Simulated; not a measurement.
# K2ZrS3: from a guess to a relaxed structure, part 4 of 4

The task: take a trial cell of K2ZrS3 to zero force and stress.

DFT PBE, scalar-relativistic, plane waves, PAW. Earlier steps stand in the parts before.

**6. Changing settings: dr2_threshold 1.0e-08**

The input, input.yaml:

```yaml
crystal:
  lattice:
    - [6.2580932146, 0.0, 0.0]
    - [-3.1290466073, 5.4196677031, 0.0]
    - [0.0, 0.0, 4.7275876219]
  atoms:
    - { symbol: K, position: [0.3333333333, 0.6666666667, 0.0] }
    - { symbol: K, position: [0.6666666667, 0.3333333333, 0.0] }
    - { symbol: Zr, position: [0.0, 0.0, 0.0], spin: 2.06 }
    - { symbol: S, position: [0.5, 0.0, 0.5], spin: -0.13 }
    - { symbol: S, position: [0.5, 0.5, 0.5], spin: -0.13 }
    - { symbol: S, position: [0.0, 0.5, 0.5], spin: -0.13 }
basis:
  ecutwfc: 420
kpoints:
  mp_grid: { grid: [6, 6, 8] }
hamiltonian:
  xc: pbe
scf:
  occupations: { method: gaussian, width: 0.1 }
  convergence: { dr2_threshold: 1.0e-08 }
output:
  forces: true
  eigenvalues: true
  stress: true
magnetization:
  spin_polarized: true
```

On the command line:

```bash
$ dft run input.yaml --threads 1 --pin off --max-ram 2048MiB --backend cpu --events-out ev --progress --plain --runs-dir out
```

Output:

```text
Warning: where an SCF of this run starts from atoms to list the orders of its open shells, Zr (site 2, from 0) starts with 2.00 μB on its 4d shell, in the place of the 2.06 μB that the deck gives it: its open shells can hold no more by Hund's first rule. To start from spheres of the given moment, type scf.initial_density.shell_occupations: []
Warning: output.stress: scf.convergence.dr2_threshold = 1e-8 eV is looser than the 6e-10 eV advised for a printed stress (1e-10 eV for each atom of the cell: 6). What an SCF threshold leaves in a stress goes as its square root, and in the free energy as the threshold itself, and one threshold admits the most on a small cell: of the crystals measured, under no hybrid functional and no lock of the moments, on runs that ended without the residual-converged pass, on stresses that held no estimate of that error, the worst erred by over 100 MPa in a component at 1e-7 eV an atom and by under 5 at 1e-10. Set scf.convergence.dr2_threshold to 6e-10 eV or tighter. The threshold is an SCF's pass mark: one that does not reach it within its budget of iterations ends unconverged, or closes short of it on a stop that the run arms, and scf.convergence.dr2_threshold's page says what that costs each kind of run
Warning: RAYON_NUM_THREADS=1 ignored (pool sized by the plan → 1); use --threads N
Engine: dft, aarch64-unknown-linux-gnu
Pseudopotentials: kind: paw
Pseudopotential: K, paw, valence charge 9, recommended cutoff 420 eV (normal), K.paw
Pseudopotential: Zr, paw, valence charge 12, recommended cutoff 420 eV (normal), Zr.paw
Pseudopotential: S, paw, valence charge 6, recommended cutoff 420 eV (normal), S.paw
Functional definition: PBE
  parameter kappa = 0.804
  parameter beta = 0.06672455060314922
  exchange = pbe_x(kappa = kappa, mu = beta*pi^2/3)
  correlation = pbe_c(beta = beta)
Crystal: 6 atoms, lattice volume = 160.345 Å³
Basis set: ecut = 420 eV, 3123 PW (Γ), exchange–correlation on 90×90×64 points (8 copies of the dense FFT grid, shifted against one another)
Bands: 32, of which v1, the nominal top of the filled ones, is band 24 counted from 1 (23 counted from 0)
Symmetry: 24 space group operations
Space group: P6/mmm (ITA 191), of the structure as read, at distance tolerance 5.4e-5 Å
Magnetic group: BNS 191.233 (UNI 1463), of the structure as read, at distance tolerance 5.4e-5 Å
k-points: 35 of 288
Non-local potential: K, projectors of the file, l = 0: 3, l = 1: 2, l = 2: 2
Non-local potential: Zr, projectors of the file, l = 0: 3, l = 1: 2, l = 2: 2, l = 3: 2
Non-local potential: S, projectors of the file, l = 0: 2, l = 1: 2, l = 2: 2
PAW form: soft (Blöchl's): semilocal exchange-correlation on the pseudo side does not see the compensation charge
PAW one-centre angular grid: K, 110 points (default); XC on 64 Gauss nodes
PAW one-centre angular grid: Zr, 590 points (default); XC on 64 Gauss nodes
PAW one-centre angular grid: S, 110 points (default); XC on 64 Gauss nodes
Initial density: superposition of atomic densities (chi_scale 0.1, normalization cell, long waves kept (reshape's long-wave potential 0.01 eV rms))
Starting moments: Σ|m| = 2.45 μB on 4 of 6 sites
Initial wavefunctions: pseudopotential atomic-orbital guess
Functional: x = pbe(κ = 0.804, μ = 0.2195149727645171), c = pbe(β = 0.06672455060314922)
SCF iter   1: F=—  HF=-9963.939967 eV  |F-HF|=—  |Δ(HF+E_count)|=         —  Δρ=2.62e-2 (↑2.62e-2 ↓2.12e-2)  dr2=6.53e0  dr2_m=8.54e-2  M=2.383 μB ∫|m|=2.647 μB  β_m=0.30  ethr=3.10e-3  ⟨swp⟩=7.1  Hψ=10584  notcnv=0
Mixer restart at iter 1: flushing history
preconditioner: auto → Kerker (q_TF=auto, 2.231 Å⁻¹)  [metal: Δε(μ)=0.009 eV  Ē_g=9.366 eV  σ=0.100 eV  W_gap=0.05  n_scr=26 (ndim 8)  ℏωp=17.6 eV  f_vac=0.000  D(μ)=6.88/eV (n_scr^D=58)]
spin=Collinear: Kerker preconditioning applied to the charge; magnetization (m = ρ↑ − ρ↓) channel mixes plain (no charge-response kernel on spin).
SCF iter   2: F=—  HF=-9963.301628 eV  |F-HF|=—  |Δ(HF+E_count)|=   6.38e-1  Δρ=1.92e-2 (↑1.92e-2 ↓1.46e-2)  dr2=3.43e0  dr2_m=6.61e-2  M=2.629 μB ∫|m|=2.848 μB  β_m=0.65  ethr=3.10e-3  ⟨swp⟩=2.8  Hψ=4123  notcnv=0  defer=92
SCF iter   3: F=—  HF=-9962.601098 eV  |F-HF|=—  |Δ(HF+E_count)|=   7.01e-1  Δρ=7.03e-3 (↑7.03e-3 ↓5.36e-3)  dr2=5.37e-1  dr2_m=2.24e-2  M=2.399 μB ∫|m|=2.891 μB  β_m=0.82  ethr=3.10e-3  ⟨swp⟩=3.0  Hψ=4683  notcnv=0  defer=94
SCF iter   4: F=—  HF=-9962.709976 eV  |F-HF|=—  |Δ(HF+E_count)|=   1.09e-1  Δρ=3.79e-3 (↑3.79e-3 ↓3.23e-3)  dr2=3.23e-1  dr2_m=3.13e-3  M=2.287 μB ∫|m|=2.860 μB  β_m=0.91  ethr=1.12e-3  ⟨swp⟩=2.4  Hψ=3259  notcnv=0  defer=91
SCF iter   5: F=—  HF=-9962.622385 eV  |F-HF|=—  |Δ(HF+E_count)|=   8.76e-2  Δρ=3.54e-3 (↑3.54e-3 ↓1.50e-3)  dr2=6.05e-2  dr2_m=4.35e-3  M=2.332 μB ∫|m|=3.020 μB  β_m=0.96  ethr=6.73e-4  ⟨swp⟩=3.0  Hψ=3465  notcnv=0  defer=89
SCF iter   6: F=—  HF=-9962.656595 eV  |F-HF|=—  |Δ(HF+E_count)|=   3.42e-2  Δρ=2.20e-3 (↑2.20e-3 ↓9.15e-4)  dr2=3.26e-2  dr2_m=1.69e-3  M=2.344 μB ∫|m|=3.090 μB  β_m=0.98  ethr=1.26e-4  ⟨swp⟩=2.1  Hψ=3970  notcnv=0  defer=85
SCF iter   7: F=—  HF=-9962.658953 eV  |F-HF|=—  |Δ(HF+E_count)|=   2.36e-3  Δρ=4.15e-4 (↑4.15e-4 ↓2.61e-4)  dr2=6.97e-4  dr2_m=5.92e-5  M=2.325 μB ∫|m|=3.067 μB  β_m=0.99  ethr=6.79e-5  ⟨swp⟩=2.1  Hψ=3464  notcnv=0  defer=85
SCF iter   8: F=—  HF=-9962.659558 eV  |F-HF|=—  |Δ(HF+E_count)|=   6.05e-4  Δρ=1.01e-4 (↑7.41e-5 ↓1.01e-4)  dr2=4.87e-5  dr2_m=4.20e-6  M=2.333 μB ∫|m|=3.077 μB  β_m=0.99  ethr=1.45e-6  ⟨swp⟩=2.0  Hψ=3854  notcnv=0  defer=85
SCF iter   9: F=—  HF=-9962.659611 eV  |F-HF|=—  |Δ(HF+E_count)|=   5.29e-5  Δρ=5.37e-5 (↑5.37e-5 ↓3.11e-5)  dr2=6.55e-6  dr2_m=1.93e-6  M=2.336 μB ∫|m|=3.083 μB  β_m=1.00  ethr=1.01e-7  ⟨swp⟩=2.0  Hψ=3273  notcnv=0  defer=85
SCF iter  10: F=—  HF=-9962.659620 eV  |F-HF|=—  |Δ(HF+E_count)|=   8.76e-6  Δρ=1.35e-5 (↑1.35e-5 ↓5.64e-6)  dr2=1.28e-6  dr2_m=5.57e-8  M=2.336 μB ∫|m|=3.083 μB  β_m=1.00  ethr=1.36e-8  ⟨swp⟩=2.0  Hψ=3737  notcnv=0  defer=85
SCF iter  11: F=—  HF=-9962.659620 eV  |F-HF|=—  |Δ(HF+E_count)|=   1.26e-7  Δρ=2.97e-6 (↑2.97e-6 ↓1.68e-6)  dr2=4.19e-8  dr2_m=3.12e-9  M=2.336 μB ∫|m|=3.083 μB  β_m=1.00  ethr=2.67e-9  ⟨swp⟩=2.1  Hψ=2735  notcnv=0  defer=85
SCF iter  12: F=—  HF=-9962.659620 eV  |F-HF|=—  |Δ(HF+E_count)|=   1.72e-8  Δρ=1.45e-6 (↑1.45e-6 ↓6.64e-7)  dr2=1.90e-8  dr2_m=5.75e-10  M=2.336 μB ∫|m|=3.083 μB  β_m=1.00  ethr=8.73e-11  ⟨swp⟩=2.0  Hψ=3714  notcnv=0  defer=85
SCF iter  13: F=-9962.659620 eV  HF=-9962.659620 eV  |F-HF|=1.44e-10  |Δ(HF+E_count)|=  7.26e-10  Δρ=2.25e-7 (↑2.25e-7 ↓1.47e-7)  dr2=2.93e-10  dr2_m=1.18e-11  M=2.336 μB ∫|m|=3.083 μB  ethr=2.08e-11  ⟨swp⟩=8.2  Hψ=8081  notcnv=0
SCF 1 converged in 13 iterations: F = -9962.659620 eV  dr2 = 2.93e-10
SCF converged after 13 iterations
Magnetization: 2.3360 μB (25.1680 up, 22.8320 down)
Absolute magnetization: 3.0825 μB (∫|ρ↑−ρ↓|, with the PAW one-centre terms)
Spin contamination: 0.2486 ħ² per cell (⟨S²⟩ above its minimum at these occupations)
Per-site moments (μB) at R_I (Å): [(0.029373405296713617, 1.2272249644280067), (0.02937340529671362, 1.2272249644280062), (1.9735197915002356, 1.49040861835176), (-0.11116559232855155, 1.2272249644280067), (-0.11116559232855149, 1.2272249644280069), (-0.11116559232855149, 1.2272249644280062)]
Free energy (F): -9962.659620 eV
Harris-Foulkes:  -9962.659620 eV  (|F-HF|=1.44e-10)
Internal energy: -9962.631215 eV  (E = F + TS)
E sigma→0 (E₀):  -9962.645418 eV
Entropy (-TS):   -0.028405 eV (-4.734 meV/atom)
Fermi energy:    5.947757 eV
--- Per-component energies (eV) ---
  E_band       = -361.040034
  E_kinetic    = 1154.725289
  E_local      = -2286.050664  (includes V_loc(G=0)·N_el)
  E_nonlocal   = 196.483280
  E_hartree    = 752.236905
  E_xc         = -718.096900
  E_vxc        = -776.092996  (∫ρ·V_xc dr)
  E_paw        = -6319.743621  (= ΣΔE_a)
  E_vpaw       = -154.578981  (= ΣTr[D̂ρ^β])
  E_aug_tail   = 0.000024  (compensation charges beyond the density's cutoff)
  E_ewald      = -2742.185530
  E_smearing   = -0.028405  (= −TS)
  E_closure    = -0.000000  (closes the sum)
  Σ components = -9962.659620   (vs F -9962.659620, Δ=0.00e0)
--- Forces (eV/Å), atoms counted from 1 ---
  atom   1  K      0.00000000    -0.00000000     0.00000000
  atom   2  K     -0.00000000     0.00000000     0.00000000
  atom   3  Zr     0.00000000     0.00000000     0.00000000
  atom   4  S      0.00000000     0.00000000     0.00000000
  atom   5  S      0.00000000     0.00000000     0.00000000
  atom   6  S      0.00000000     0.00000000     0.00000000
  max |Σ_I F_I| component: 2.31e-18 eV/Å
--- Stress (GPa, compression-positive) ---
       -0.016947       0.000000       0.000000
        0.000000      -0.016947       0.000000
        0.000000       0.000000      -0.040328
  P = ⅓ Tr σ = -0.0247 GPa (-0.247 kbar)
--- Band table (eV; the first three rows and the last of 70) ---
  k-point 0 ↑: bands = ["-44.5883", "-23.4638", "-23.4000", "-22.7670", "-22.6326", "-22.6326", "-7.4735", "-7.4735", "-7.0666", "-6.9704", "-6.9704", "-6.8985", "-6.6407", "-4.8736", "-4.8736", "1.5171", "2.8851", "2.8851", "3.9715", "4.2721", "4.2721", "4.5703", "5.0843", "5.7940", "5.7940", "6.1894", "6.1894", "6.3366", "6.7657", "6.7657", "10.0452", "10.0452"]
  k-point 1 ↑: bands = ["-44.5882", "-23.4632", "-23.3996", "-22.7678", "-22.6325", "-22.6325", "-7.4493", "-7.4493", "-7.3622", "-6.9684", "-6.9684", "-6.9175", "-6.2956", "-4.9193", "-4.9193", "1.6065", "2.8553", "2.8553", "3.4986", "4.2716", "4.2716", "4.9968", "5.2148", "5.8566", "5.8566", "6.2492", "6.2492", "6.3455", "6.7550", "6.7550", "9.7551", "9.7551"]
  k-point 2 ↑: bands = ["-44.5882", "-23.4617", "-23.3988", "-22.7697", "-22.6324", "-22.6324", "-7.7064", "-7.3876", "-7.3876", "-6.9635", "-6.9635", "-6.9627", "-5.8261", "-5.0320", "-5.0320", "1.8303", "2.7854", "2.7854", "2.8619", "4.2710", "4.2710", "5.4911", "5.6450", "6.0083", "6.0083", "6.3639", "6.3639", "6.3671", "6.7918", "6.7918", "9.1688", "9.1688"]
  k-point 34 ↓: bands = ["-43.5700", "-23.4054", "-23.4054", "-21.7123", "-21.3519", "-21.3519", "-7.5776", "-7.5776", "-7.3058", "-7.0930", "-7.0930", "-6.8775", "-5.3690", "-5.3608", "-5.3608", "3.0975", "3.3077", "3.3077", "3.4157", "3.4157", "4.3365", "4.8978", "4.8978", "5.6349", "6.9370", "7.3229", "7.3229", "7.4839", "7.4839", "8.1392", "10.5157", "10.7971"]
```

Run time: 32 s. Hardware: 1 thread of Arm Neoverse V1, shared host; peak memory 0.59 GiB.

| run | ending | energy change | pressure (GPa) | gap (eV) | abs. moment (μB) | force (eV/Å) | cycles | time |
| --- | --- | --- | --- | --- | --- | --- | --- | --- |
| step 5 | converged | 0 | 0.0 | 0.00 | 3.08 | 0.00 | - | 2.5 min |
| variant | converged | 0.0 meV/atom | 0.0 | 0.00 | 3.08 | 0.00 | 13 | 32 s |

With the changed convergence setting the energy agrees within 0.5 meV/atom.

**7. Summary of results**

What follows sums up all 4 parts. Changes of volume or cell count from the first structure of part 1.

```
                              quantity                                                                       value
symmetry at the end (tolerance 0.05 Å)                                                space group P6/mmm (No. 191)
                     conventional cell  a = 6.258 Å, b = 6.258 Å, c = 4.728 Å, α = 90.00°, β = 90.00°, γ = 120.00°
                                volume                                                               26.72 Å³/atom
              energy over the elements                                                               +0.49 eV/atom
                       gap on the mesh                                                                none (metal)
                          total moment                                                                2.34 μB/cell
```

In words: The space group P6/mmm (No. 191) is kept, and the volume per atom grows by 3.9 % from the first guess. The formation energy is positive, so the separate elements lie lower. No finished test with a distortion of lower symmetry is shown, so the end may be a saddle point. Other magnetic orders were not searched.
